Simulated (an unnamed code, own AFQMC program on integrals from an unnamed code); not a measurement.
**SbH₃+ (doublet): AFQMC on the coupled-cluster ladder at scale of all distances = 1.302, def2-SVP**

How near does AFQMC come to the top of the ladder for SbH₃+ (doublet)?

Computed with the unnamed code, Gaussian basis, and an in-house AFQMC program on its integrals; all values are calculated. Level: def2-SVP, frozen cores.

Plan: PBE (unrestricted); r2SCAN (unrestricted); PBE0 (unrestricted); B3LYP (unrestricted); wB97M-V (unrestricted); B2PLYP (unrestricted); CCSD(T) on UHF; CCSDT(Q) on UHF; Phaseless AFQMC, CISD trial on UHF; CCSD(T) on ROHF; CCSDT(Q) on ROHF; Phaseless AFQMC, CISD trial on ROHF.

6 further runs of the same task are left out: 1 for a known fault of the program, 5 that didn't finish. Runs told in other sessions of the task aren't counted.

### 1 The system

The geometry derives from a PBE0/def2-TZVP stationary point (not a proven minimum). All distances are scaled together. No spin-orbit coupling is included. Elements past krypton take def2 core potentials.

4 atoms, charge 1, spin multiplicity 2.

Atoms are counted from 1 here; the program's logs count them from 0.

Bond lengths: Sb1–H2 2.183 Å, Sb1–H3 2.183 Å, Sb1–H4 2.183 Å. Angles: H2–Sb1–H3 110.3°, H2–Sb1–H4 110.3°, H3–Sb1–H4 110.3°.

### 2 PBE (unrestricted)

File in.yaml:

```yaml
crystal:
  periodic: [false, false, false]
  atoms:
    - {symbol: Sb, position_ang: [0.000047, -0.000021, -0.016880]}
    - {symbol: H, position_ang: [2.066643, 0.017560, 0.685443]}
    - {symbol: H, position_ang: [-1.050649, 1.783879, 0.674584]}
    - {symbol: H, position_ang: [-1.021685, -1.798948, 0.679042]}
basis:
  gaussian: {orbitals: def2-SVP}
total_charge: 1
magnetization: {spin_polarized: true, initial_magnetization: 1}
hamiltonian: {xc: {name: PBE}}
output: {orbitals: {seedname: orbitals}}
```

Launch:

```sh
> dft run in.yaml --threads 1 --pin off --events-out ev --progress --plain --max-ram 1382MiB
```

What it wrote:

```text
Functional definition: PBE
  name "PBE"
  cite "Perdew, Burke & Ernzerhof, Phys. Rev. Lett. 77, 3865 (1996) doi:10.1103/PhysRevLett.77.3865"
  parent pbe
  parameter kappa = 0.804
  parameter beta = 0.06672455060314922
  exchange = pbe_x(kappa = kappa, mu = beta*pi^2/3)
  correlation = pbe_c(beta = beta)
490 factors; their error is unknown
mean field evaluation 1: about -6573.3194 eV, gradient 4.8e0 eV
mean field evaluation 2: about -6573.4627 eV, gradient 3.6e0 eV
mean field evaluation 4: about -6573.5329 eV, gradient 6.6e-1 eV
mean field evaluation 8: about -6573.5288 eV, gradient 5.9e-3 eV
mean field -6573.52881335 eV, -241.5727281929 hartree, gradient 4.3e-5 eV, S^2 0.754136; 0 other end points of the search recorded, 0 dependent functions left out
reference -6573.52884249 eV, -241.5727292636 hartree; 13, 12 occupied and 28, 29 virtual orbitals, 490 factors
Total energy: -6573.52884249 eV, -241.5727292636 hartree
```

It took 0.84 s on 1 thread of Arm Neoverse V1, shared host.

From the report: ⟨S²⟩ of the determinant 0.754 (pure doublet: 0.75).

### 3 r2SCAN (unrestricted)

Edit in.yaml of step 2 so:

```diff
@@ -11,3 +11,2 @@
 magnetization: {spin_polarized: true, initial_magnetization: 1}
-hamiltonian: {xc: {name: PBE}}
-output: {orbitals: {seedname: orbitals}}
+hamiltonian: {xc: {name: r2SCAN}}
```

Same command.

What it wrote:

```text
Functional definition: r2SCAN
  name "r2SCAN"
  cite "Furness, Kaplan, Ning, Perdew & Sun, J. Phys. Chem. Lett. 11, 8208 (2020) doi:10.1021/acs.jpclett.0c02405"
  cite "Furness, Kaplan, Ning, Perdew & Sun, J. Phys. Chem. Lett. 11, 9248 (2020) doi:10.1021/acs.jpclett.0c03077"
  parent r2scan
  parameter k0 = 0.174
  parameter k1 = 0.065
  parameter a1 = 4.9479
  exchange = r2scan_x(k0 = k0, k1 = k1, a1 = a1)
  correlation = r2scan_c
490 factors; their error is unknown
mean field evaluation 1: about -6575.8125 eV, gradient 4.5e0 eV
mean field evaluation 2: about -6575.8641 eV, gradient 4.3e0 eV
mean field evaluation 4: about -6575.9905 eV, gradient 4.8e-1 eV
mean field evaluation 8: about -6575.9866 eV, gradient 1.0e-1 eV
mean field evaluation 16: about -6575.9871 eV, gradient 5.2e-5 eV
mean field -6575.98710347 eV, -241.6630686883 hartree, gradient 5.2e-5 eV, S^2 0.767899; 2 other end points of the search recorded, 0 dependent functions left out
reference -6575.98711348 eV, -241.6630690563 hartree; 13, 12 occupied and 28, 29 virtual orbitals, 490 factors
Total energy: -6575.98711348 eV, -241.6630690563 hartree
```

Run time: 2.9 s. Hardware: 1 thread of Arm Neoverse V1, shared host.

From the report: ⟨S²⟩ of the determinant 0.768 (pure doublet: 0.75).

### 4 PBE0 (unrestricted)

Edit in.yaml of step 3 so:

```diff
@@ -11,2 +11,3 @@
 magnetization: {spin_polarized: true, initial_magnetization: 1}
-hamiltonian: {xc: {name: r2SCAN}}
+hamiltonian: {xc: {name: PBE0}}
+output: {orbitals: {seedname: orbitals}}
```

Same command.

What it wrote:

```text
Functional definition: PBE0
  name "PBE0"
  cite "Adamo & Barone, J. Chem. Phys. 110, 6158 (1999) doi:10.1063/1.478522"
  cite "Perdew, Burke & Ernzerhof, Phys. Rev. Lett. 77, 3865 (1996) doi:10.1103/PhysRevLett.77.3865"
  parent pbe
  parameter a = 0.25
  parameter kappa = 0.804
  parameter beta = 0.06672455060314922
  exchange = (1 - a)*pbe_x(kappa = kappa, mu = beta*pi^2/3) + a*exact_x
  correlation = pbe_c(beta = beta)
487 factors; integrals over basis functions are off by at most 6.4e-4 eV
mean field evaluation 1: about -6573.3534 eV, gradient 4.0e0 eV
mean field evaluation 2: about -6573.4291 eV, gradient 3.2e0 eV
mean field evaluation 4: about -6573.4885 eV, gradient 6.9e-1 eV
mean field evaluation 8: about -6573.5063 eV, gradient 9.4e-2 eV
mean field evaluation 16: about -6573.5070 eV, gradient 1.9e-4 eV
mean field -6573.50697356 eV, -241.5719255952 hartree, gradient 1.5e-5 eV, S^2 0.764021; 2 other end points of the search recorded, 0 dependent functions left out
reference -6573.50699548 eV, -241.5719264008 hartree; 13, 12 occupied and 28, 29 virtual orbitals, 487 factors
Total energy: -6573.50699548 eV, -241.5719264008 hartree
```

Wall time 1.6 s (1 thread of Arm Neoverse V1, shared host).

From the report: ⟨S²⟩ of the determinant 0.764 (pure doublet: 0.75).

### 5 B3LYP (unrestricted)

Edit in.yaml of step 4 so:

```diff
@@ -11,3 +11,2 @@
 magnetization: {spin_polarized: true, initial_magnetization: 1}
-hamiltonian: {xc: {name: PBE0}}
-output: {orbitals: {seedname: orbitals}}
+hamiltonian: {xc: {name: B3LYP}}
```

The command is unchanged.

What it wrote, shortened:

```text
Functional definition: B3LYP
  name "B3LYP"
  cite "Stephens, Devlin, Chabalowski & Frisch, J. Phys. Chem. 98, 11623 (1994) doi:10.1021/j100096a001"
  cite "Becke, Phys. Rev. A 38, 3098 (1988) doi:10.1103/PhysRevA.38.3098"
  cite "Lee, Yang & Parr, Phys. Rev. B 37, 785 (1988) doi:10.1103/PhysRevB.37.785"
  cite "Vosko, Wilk & Nusair, Can. J. Phys. 58, 1200 (1980) doi:10.1139/p80-159"
[...]
487 factors; integrals over basis functions are off by at most 6.4e-4 eV
[...]
mean field -6575.96361285 eV, -241.6622054239 hartree, gradient 6.7e-6 eV, S^2 0.767093; 2 other end points of the search recorded, 0 dependent functions left out
reference -6575.96381510 eV, -241.6622128565 hartree; 13, 12 occupied and 28, 29 virtual orbitals, 487 factors
Total energy: -6575.96381510 eV, -241.6622128565 hartree
```

It took 1.5 s on 1 thread of Arm Neoverse V1, shared host.

From the report: ⟨S²⟩ of the determinant 0.767 (pure doublet: 0.75).

### 6 wB97M-V (unrestricted)

Edit in.yaml of step 5 so:

```diff
@@ -11,2 +11,3 @@
 magnetization: {spin_polarized: true, initial_magnetization: 1}
-hamiltonian: {xc: {name: B3LYP}}
+hamiltonian: {xc: {name: wB97M-V}}
+output: {orbitals: {seedname: orbitals}}
```

Launched as before.

What it wrote, shortened:

```text
Functional definition: wB97M-V
  name "wB97M-V"
  cite "Mardirossian & Head-Gordon, J. Chem. Phys. 144, 214110 (2016) doi:10.1063/1.4952647"
  cite "Becke, J. Chem. Phys. 107, 8554 (1997) doi:10.1063/1.475007"
  cite "Vydrov & Van Voorhis, J. Chem. Phys. 133, 244103 (2010) doi:10.1063/1.3521275"
  # Of w^i u^j: cxij and so on, Table III.
[...]
  gx(w, u) = 1 - cx + cx01*u + cx10*w
  gss(w, u) = css00 + css04*u^4 + css10*w + css20*w^2 + css43*w^4*u^3
  gos(w, u) = cos00 + cos10*w + (cos20 + cos21*u)*w^2 + (cos60 + cos61*u)*w^6
[...]
      + integral(e_c_pw_mod_opposite_spin*gos(b97_w_opposite, b97_u_opposite)) + vv10(b, c)
487 factors; integrals over basis functions are off by at most 6.4e-4 eV
134 factors; integrals over basis functions are off by at most 1.1e-5 eV
[...]
mean field -6571.74779128 eV, -241.5072768389 hartree, gradient 8.0e-5 eV, S^2 0.769474; 3 other end points of the search recorded, 0 dependent functions left out
reference -6571.74782533 eV, -241.5072780902 hartree; 13, 12 occupied and 28, 29 virtual orbitals, 487 factors
Total energy: -6571.74782533 eV, -241.5072780902 hartree
```

Wall time 7.5 s (1 thread of Arm Neoverse V1, shared host).

From the report: ⟨S²⟩ of the determinant 0.769 (pure doublet: 0.75).

### 7 B2PLYP (unrestricted)

Edit in.yaml of step 6 so:

```diff
@@ -11,3 +11,3 @@
 magnetization: {spin_polarized: true, initial_magnetization: 1}
-hamiltonian: {xc: {name: wB97M-V}}
-output: {orbitals: {seedname: orbitals}}
+hamiltonian: {xc: {name: B2PLYP}}
+correlation: {electrons: outside_noble_gas}
```

The command is unchanged.

What it wrote, shortened:

```text
Functional definition: B2PLYP
  name "B2PLYP"
  cite "Grimme, J. Chem. Phys. 124, 034108 (2006) doi:10.1063/1.2148954"
  cite "Becke, Phys. Rev. A 38, 3098 (1988) doi:10.1103/PhysRevA.38.3098"
  cite "Lee, Yang & Parr, Phys. Rev. B 37, 785 (1988) doi:10.1103/PhysRevB.37.785"
[...]
487 factors; integrals over basis functions are off by at most 6.4e-4 eV
[...]
mean field -6564.47467259 eV, -241.2399946570 hartree, gradient 3.1e-6 eV, S^2 0.814565; 4 other end points of the search recorded, 0 dependent functions left out
9 core orbitals not correlated: weight in the atoms' cores, before any rotation towards them, 1.000 or more for the frozen orbitals, at most 0.000 for the correlated occupied ones
reference -6564.47480257 eV, -241.2399994336 hartree; 4, 3 occupied and 28, 29 virtual orbitals, 487 factors
second order -3.50572739 eV of doubles, -0.00000000 eV of singles
Total energy: -6565.42134896 eV, -241.2747843719 hartree
```

Wall time 2.5 s (1 thread of Arm Neoverse V1, shared host).

From the report: ⟨S²⟩ of the determinant 0.815 (pure doublet: 0.75).

### 8 CCSD(T) on UHF

Edit in.yaml of step 7 so:

```diff
@@ -11,3 +11,2 @@
 magnetization: {spin_polarized: true, initial_magnetization: 1}
-hamiltonian: {xc: {name: B2PLYP}}
-correlation: {electrons: outside_noble_gas}
+correlation: {method: ccsd_t, electrons: outside_noble_gas, hamiltonian_folder: ham}
```

Same command.

What it wrote, shortened:

```text
Functional definition: HF
  name "HF"
  cite "Fock, Z. Phys. 61, 126 (1930) doi:10.1007/BF01340294"
  parent pbe
[...]
487 factors; integrals over basis functions are off by at most 6.4e-4 eV
[...]
mean field -6545.34782592 eV, -240.5370960064 hartree, gradient 9.4e-6 eV, S^2 1.093153; 9 other end points of the search recorded, 0 dependent functions left out
determinant -6545.34782592 eV, -240.5370960064 hartree, with singles and doubles -6548.91564192 eV, -240.6682108261 hartree
determinant -6543.96802283 eV, -240.4863891783 hartree, with singles and doubles -6546.78337115 eV, -240.5898513208 hartree
determinant -6543.96613630 eV, -240.4863198494 hartree, with singles and doubles -6546.83393344 eV, -240.5917094505 hartree
determinant -6543.81721981 eV, -240.4808472693 hartree, with singles and doubles -6546.87199422 eV, -240.5931081584 hartree
9 core orbitals not correlated: weight in the atoms' cores, before any rotation towards them, 1.000 or more for the frozen orbitals, at most 0.000 for the correlated occupied ones
reference -6545.34782592 eV, -240.5370960064 hartree; 4, 3 occupied and 28, 29 virtual orbitals, 487 factors
second order -2.20449809 eV of doubles, -0.00000000 eV of singles
cycle   1  -3.53173895 eV  change   -1.2e-1 eV  update   2.7e-2
[...]
cycle  12  -3.56394839 eV  change    2.5e-6 eV  update   2.5e-6
perturbative correction -0.13512835 eV, -0.0049658753 hartree
Total energy: -6549.04690266 eV, -240.6730345693 hartree
```

Wall time 1.9 s (1 thread of Arm Neoverse V1, shared host).

From the report: ⟨S²⟩ of the determinant 1.093 (pure doublet: 0.75); correlation -3.6991 eV; T1 0.086; largest double amplitude 0.10.

This run also writes the integrals to the folder ham.

### 9 CCSDT(Q) on UHF

Edit in.yaml of step 8 so:

```diff
@@ -11,2 +11,2 @@
 magnetization: {spin_polarized: true, initial_magnetization: 1}
-correlation: {method: ccsd_t, electrons: outside_noble_gas, hamiltonian_folder: ham}
+correlation: {method: ccsdt_q, electrons: outside_noble_gas}
```

Launched as before.

What it wrote, shortened:

```text
Functional definition: HF
  name "HF"
  cite "Fock, Z. Phys. 61, 126 (1930) doi:10.1007/BF01340294"
  parent pbe
[...]
855 factors; integrals over basis functions are off by at most 1.9e-7 eV
[...]
mean field -6545.34785022 eV, -240.5370968994 hartree, gradient 9.5e-6 eV, S^2 1.093156; 7 other end points of the search recorded, 0 dependent functions left out
determinant -6545.34785022 eV, -240.5370968994 hartree, with singles and doubles -6548.91567876 eV, -240.6682121799 hartree
determinant -6543.96804959 eV, -240.4863901617 hartree, with singles and doubles -6546.78340234 eV, -240.5898524669 hartree
determinant -6543.96616291 eV, -240.4863208273 hartree, with singles and doubles -6546.83395963 eV, -240.5917104129 hartree
determinant -6543.81725205 eV, -240.4808484540 hartree, with singles and doubles -6546.87202928 eV, -240.5931094469 hartree
9 core orbitals not correlated: weight in the atoms' cores, before any rotation towards them, 1.000 or more for the frozen orbitals, at most 0.000 for the correlated occupied ones
reference -6545.34785022 eV, -240.5370968994 hartree; 4, 3 occupied and 28, 29 virtual orbitals, 855 factors
second order -2.20451688 eV of doubles, -0.00000000 eV of singles
cycle   1  -2.75057281 eV  change   -5.5e-1 eV  update   1.0e-1
[...]
cycle  19  -3.76897762 eV  change    6.0e-7 eV  update   3.2e-7
perturbative correction -0.00971945 eV, -0.0003571833 hartree
Total energy: -6549.12654730 eV, -240.6759614557 hartree
```

Run time: 11 s. Hardware: 1 thread of Arm Neoverse V1, shared host.

From the report: ⟨S²⟩ of the determinant 1.093 (pure doublet: 0.75); correlation -3.7787 eV; T1 0.092; largest double amplitude 0.11.

(Continued in part 2 of 2.)
